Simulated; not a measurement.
**CH3ClO2W: single points with varied inputs**

Aim: run CH3ClO2W under a spread of inputs, and see what each costs and gives.

Computed with an electronic-structure code, Gaussian basis. Level: the settings change from run to run.

### 1 The geometry

An earlier PBE0-D4 in a triple-zeta def2 set relaxation fixed the geometry. W takes a core potential in def2 sets; no spin-orbit term is included.

SMILES `[CH3][W](=[O])(=[O])[Cl]`, 8 atoms, charge 0, spin multiplicity 1.

Atoms are counted from 1 here; the program's logs count them from 0.

Bond lengths: C1–W2 2.099 Å, C1–H6 1.094 Å, C1–H7 1.092 Å, C1–H8 1.094 Å, W2–O3 1.697 Å, W2–O4 1.697 Å, W2–Cl5 2.268 Å. Angles: W2–C1–H6 109.1°, W2–C1–H7 111.3°, W2–C1–H8 109.1°, H6–C1–H7 108.7°, H6–C1–H8 109.8°, H7–C1–H8 108.7°, C1–W2–O3 104.8°, C1–W2–O4 104.8°, C1–W2–Cl5 111.2°, O3–W2–O4 108.5°, O3–W2–Cl5 113.4°, O4–W2–Cl5 113.4°.

Coordinates:

```mol
CH3ClO2W
  3D, bonds by distance, orders not assigned

  8  7  0  0  0  0  0  0  0  0999 V2000
   -0.9579   -0.2848    0.5110 C   0  0
    0.8515    0.1689   -0.4523 W   0  0
    2.0455   -0.5797    0.4926 O   0  0
    0.7628   -0.6361   -1.9433 O   0  0
    1.1356    2.4097   -0.6539 Cl  0  0
   -0.9539    0.1619    1.5101 H   0  0
   -1.0958   -1.3635    0.6096 H   0  0
   -1.7878    0.1237   -0.0738 H   0  0
  1  2  8  0
  2  3  8  0
  2  4  8  0
  2  5  8  0
  1  6  8  0
  1  7  8  0
  1  8  8  0
M  END
```

### 2 wB97/def2-TZVP

Options: unrestricted orbitals.

File in.yaml:

```yaml
crystal:
  periodic: [false, false, false]
  atoms:
    - {symbol: C, position_ang: [-0.957900, -0.284846, 0.511034]}
    - {symbol: W, position_ang: [0.851485, 0.168929, -0.452343]}
    - {symbol: O, position_ang: [2.045549, -0.579701, 0.492572]}
    - {symbol: O, position_ang: [0.762806, -0.636141, -1.943348]}
    - {symbol: Cl, position_ang: [1.135591, 2.409750, -0.653908]}
    - {symbol: H, position_ang: [-0.953914, 0.161858, 1.510105]}
    - {symbol: H, position_ang: [-1.095804, -1.363541, 0.609639]}
    - {symbol: H, position_ang: [-1.787834, 0.123694, -0.073762]}
basis:
  gaussian: {orbitals: def2-TZVP}
magnetization: {spin_polarized: true, initial_magnetization: 0}
hamiltonian: {xc: {name: wB97}}
```

The run is started by

```sh
$ dft run in.yaml --threads 4 --pin off --events-out ev --progress --plain --max-ram 10444MiB
```

The log of the run:

```text
Functional definition: wB97
  name "wB97"
  cite "Chai & Head-Gordon, J. Chem. Phys. 128, 084106 (2008) doi:10.1063/1.2834918"
  cite "Becke, J. Chem. Phys. 107, 8554 (1997) doi:10.1063/1.475007"
  parameter omega = 0.4/bohr
  parameter cx1 = 1.13116
  parameter cx2 = -2.74915
  parameter cx3 = 12.0900
  parameter cx4 = -5.71642
  parameter css1 = -2.55352
  parameter css2 = 11.8926
  parameter css3 = -26.9452
  parameter css4 = 17.0927
  parameter cos1 = 3.99051
  parameter cos2 = -17.0066
  parameter cos3 = 1.07292
  parameter cos4 = 8.88211
  # The coefficients of nought are those of the uniform gas.
  exchange = spin_sum(e_x_unif_sr(omega)*poly(b97_u_x, 1, cx1, cx2, cx3, cx4)) + exact_x_lr(omega)
  correlation = spin_sum(e_c_pw_same_spin*poly(b97_u_same, 1, css1, css2, css3, css4))
      + integral(e_c_pw_opposite_spin*poly(b97_u_opposite, 1, cos1, cos2, cos3, cos4))
1194 factors; their error is unknown
347 factors; integrals over basis functions are off by at most 4.8e-5 eV
mean field evaluation 1: about -19518.8872 eV, gradient 6.6e1 eV
mean field evaluation 2: about -19445.2585 eV, gradient 1.7e2 eV
mean field evaluation 4: about -19534.4483 eV, gradient 4.9e0 eV
mean field evaluation 8: about -19534.5478 eV, gradient 1.1e-1 eV
mean field evaluation 16: about -19534.5320 eV, gradient 5.3e-4 eV
mean field -19534.53201030 eV, -717.8808103973 hartree, gradient 5.4e-5 eV, S^2 0.000000; 0 other end points of the search recorded, 0 dependent functions left out
reference -19534.53199972 eV, -717.8808100085 hartree; 28, 28 occupied and 160, 160 virtual orbitals, 1194 factors
Total energy: -19534.53199972 eV, -717.8808100085 hartree
```


⟨S²⟩ 0.000.

### 3 revPBE/def2-mTZVPP

Options: finite nuclei.

in.yaml, as its differences from that of step 2:

```diff
@@ -12,4 +12,4 @@
 basis:
-  gaussian: {orbitals: def2-TZVP}
-magnetization: {spin_polarized: true, initial_magnetization: 0}
-hamiltonian: {xc: {name: wB97}}
+  gaussian: {orbitals: def2-mTZVPP, nuclear_model: gaussian}
+hamiltonian: {xc: {name: revPBE}}
+output: {forces: true}
```

The command is unchanged.

The log of the run (excerpt; [...] marks lines left out):

```text
Functional definition: revPBE
  name "revPBE"
  cite "Zhang & Yang, Phys. Rev. Lett. 80, 890 (1998) doi:10.1103/PhysRevLett.80.890"
  cite "Perdew, Burke & Ernzerhof, Phys. Rev. Lett. 77, 3865 (1996) doi:10.1103/PhysRevLett.77.3865"
[...]
1264 factors; their error is unknown
[...]
mean field -19533.29493705 eV, -717.8353487938 hartree, gradient 3.1e-5 eV, S^2 0.000000; 0 other end points of the search recorded, 0 dependent functions left out
[...]
reference -19533.29498698 eV, -717.8353506287 hartree; 28, 28 occupied and 117, 117 virtual orbitals, 1264 factors
Total energy: -19533.29498698 eV, -717.8353506287 hartree
Atom 0 at    -0.957900    -0.284846     0.511034 Å, force    -0.089032    -0.060413     0.048177 eV/Å
Atom 1 at     0.851485     0.168929    -0.452343 Å, force    -1.004087     1.352589     0.497337 eV/Å
Atom 2 at     2.045549    -0.579701     0.492572 Å, force     1.374239    -0.932611     1.014299 eV/Å
Atom 3 at     0.762806    -0.636141    -1.943348 Å, force    -0.040405    -0.995000    -1.671980 eV/Å
Atom 4 at     1.135591     2.409750    -0.653908 Å, force     0.118821     0.743508    -0.079792 eV/Å
Atom 5 at    -0.953914     0.161858     1.510105 Å, force    -0.024687     0.098182     0.278768 eV/Å
Atom 6 at    -1.095804    -1.363541     0.609639 Å, force    -0.089273    -0.294525     0.054101 eV/Å
Atom 7 at    -1.787834     0.123694    -0.073762 Å, force    -0.245577     0.088270    -0.140910 eV/Å
Dipole moment:    -0.459075     0.203464     0.237057 e Å
```


Largest force 1.946 eV/Å, dipole 2.67 D.

### 4 wB97/x2c-TZVPPall

This run has charge -1, multiplicity 2.

in.yaml, as its differences from that of step 3:

```diff
@@ -12,4 +12,6 @@
 basis:
-  gaussian: {orbitals: def2-mTZVPP, nuclear_model: gaussian}
-hamiltonian: {xc: {name: revPBE}}
+  gaussian: {orbitals: x2c-TZVPPall}
+total_charge: -1
+magnetization: {spin_polarized: true, initial_magnetization: 1}
+hamiltonian: {xc: {name: wB97}}
 output: {forces: true}
```

Launched as before.

The log of the run (excerpt; [...] marks lines left out):

```text
Functional definition: wB97
  name "wB97"
  cite "Chai & Head-Gordon, J. Chem. Phys. 128, 084106 (2008) doi:10.1063/1.2834918"
  cite "Becke, J. Chem. Phys. 107, 8554 (1997) doi:10.1063/1.475007"
[...]
  # The coefficients of nought are those of the uniform gas.
[...]
      + integral(e_c_pw_opposite_spin*poly(b97_u_opposite, 1, cos1, cos2, cos3, cos4))
1747 factors; their error is unknown
361 factors; integrals over basis functions are off by at most 4.8e-4 eV
[...]
mean field -457150.23953534 eV, -16799.9614353621 hartree, gradient 1.7e-5 eV, S^2 0.753092; 2 other end points of the search recorded, 0 dependent functions left out
[...]
reference -457150.23951876 eV, -16799.9614347527 hartree; 59, 58 occupied and 215, 216 virtual orbitals, 1747 factors
Total energy: -457150.23951876 eV, -16799.9614347527 hartree
Relativity: scalar
Atom 0 at    -0.957900    -0.284846     0.511034 Å, force    -0.599921     0.270801     0.310270 eV/Å
Atom 1 at     0.851485     0.168929    -0.452343 Å, force     0.566577    -1.273065    -0.269656 eV/Å
Atom 2 at     2.045549    -0.579701     0.492572 Å, force     1.382232    -0.384236     1.888192 eV/Å
Atom 3 at     0.762806    -0.636141    -1.943348 Å, force    -0.766441    -0.478817    -2.192101 eV/Å
Atom 4 at     1.135591     2.409750    -0.653908 Å, force    -0.046895     1.984507    -0.021264 eV/Å
Atom 5 at    -0.953914     0.161858     1.510105 Å, force    -0.276927    -0.007778     0.020466 eV/Å
Atom 6 at    -1.095804    -1.363541     0.609639 Å, force    -0.085583    -0.108715     0.047552 eV/Å
Atom 7 at    -1.787834     0.123694    -0.073762 Å, force    -0.173043    -0.002697     0.216541 eV/Å
Dipole moment:    -0.325471     0.228821     0.166082 e Å
```


Largest force 2.371 eV/Å, ⟨S²⟩ 0.753.

### 5 revPBE0/def2-SVPD

Options: unrestricted orbitals, D3(BJ) with three-body dispersion.

in.yaml, as its differences from that of step 4:

```diff
@@ -12,6 +12,4 @@
 basis:
-  gaussian: {orbitals: x2c-TZVPPall}
-total_charge: -1
-magnetization: {spin_polarized: true, initial_magnetization: 1}
-hamiltonian: {xc: {name: wB97}}
-output: {forces: true}
+  gaussian: {orbitals: def2-SVPD}
+magnetization: {spin_polarized: true, initial_magnetization: 0}
+hamiltonian: {xc: {name: revPBE0}, dispersion: d3bjatm}
```

Same command.

The log of the run (excerpt; [...] marks lines left out):

```text
Functional definition: revPBE0
  name "revPBE0"
  cite "Zhang & Yang, Phys. Rev. Lett. 80, 890 (1998) doi:10.1103/PhysRevLett.80.890"
  cite "Adamo & Barone, J. Chem. Phys. 110, 6158 (1999) doi:10.1063/1.478522"
  cite "Perdew, Burke & Ernzerhof, Phys. Rev. Lett. 77, 3865 (1996) doi:10.1103/PhysRevLett.77.3865"
[...]
1373 factors; their error is unknown
[...]
mean field -19520.91168466 eV, -717.3802726622 hartree, gradient 3.9e-5 eV, S^2 0.000000; 0 other end points of the search recorded, 0 dependent functions left out
reference -19520.91173683 eV, -717.3802745792 hartree; 28, 28 occupied and 124, 124 virtual orbitals, 1373 factors
Total energy: -19521.33430339 eV, -717.3958036139 hartree
```


⟨S²⟩ 0.000.

### 6 HF/def2-TZVPD

Options: unrestricted orbitals, a point charge of 0.50 e beside it.

in.yaml, as its differences from that of step 5:

```diff
@@ -12,4 +12,5 @@
 basis:
-  gaussian: {orbitals: def2-SVPD}
+  gaussian: {orbitals: def2-TZVPD, point_charges: [{charge: 0.50, position_ang: [6.594, 0.136, 0.985]}]}
 magnetization: {spin_polarized: true, initial_magnetization: 0}
-hamiltonian: {xc: {name: revPBE0}, dispersion: d3bjatm}
+hamiltonian: {xc: {name: HF}}
+output: {forces: true}
```

The command is unchanged.

The log of the run (excerpt; [...] marks lines left out):

```text
Functional definition: HF
  name "HF"
  cite "Fock, Z. Phys. 61, 126 (1930) doi:10.1007/BF01340294"
  parent pbe
[...]
1691 factors; their error is unknown
[...]
mean field -19468.44929041 eV, -715.4523152337 hartree, gradient 4.7e-5 eV, S^2 0.000000; 0 other end points of the search recorded, 0 dependent functions left out
[...]
reference -19468.44929041 eV, -715.4523152337 hartree; 28, 28 occupied and 205, 205 virtual orbitals, 1691 factors
Total energy: -19468.44929041 eV, -715.4523152337 hartree
Atom 0 at    -0.957900    -0.284846     0.511034 Å, force    -0.510173    -0.079877     0.274788 eV/Å
Atom 1 at     0.851485     0.168929    -0.452343 Å, force     1.170637    -2.157052    -1.070260 eV/Å
Atom 2 at     2.045549    -0.579701     0.492572 Å, force    -0.869470     0.794710    -0.641123 eV/Å
Atom 3 at     0.762806    -0.636141    -1.943348 Å, force     0.014203     0.999107     1.562224 eV/Å
Atom 4 at     1.135591     2.409750    -0.653908 Å, force     0.016594     0.353214     0.003236 eV/Å
Atom 5 at    -0.953914     0.161858     1.510105 Å, force    -0.040597    -0.100510    -0.254363 eV/Å
Atom 6 at    -1.095804    -1.363541     0.609639 Å, force     0.067736     0.309294    -0.049113 eV/Å
Atom 7 at    -1.787834     0.123694    -0.073762 Å, force     0.196478    -0.094916     0.178174 eV/Å
Dipole moment:    -0.709746     0.351789     0.271974 e Å
```


Largest force 2.677 eV/Å, dipole 4.02 D, ⟨S²⟩ 0.000.

(Part 1 of 2 ends here.)

Timing: 9 timed runs behind this (inputs of 8 atoms) took 1.2 to 75 s of wall time each (median 15 s), on 4 threads of Arm Neoverse N1. The hosts were shared with other jobs. The program was a development build.
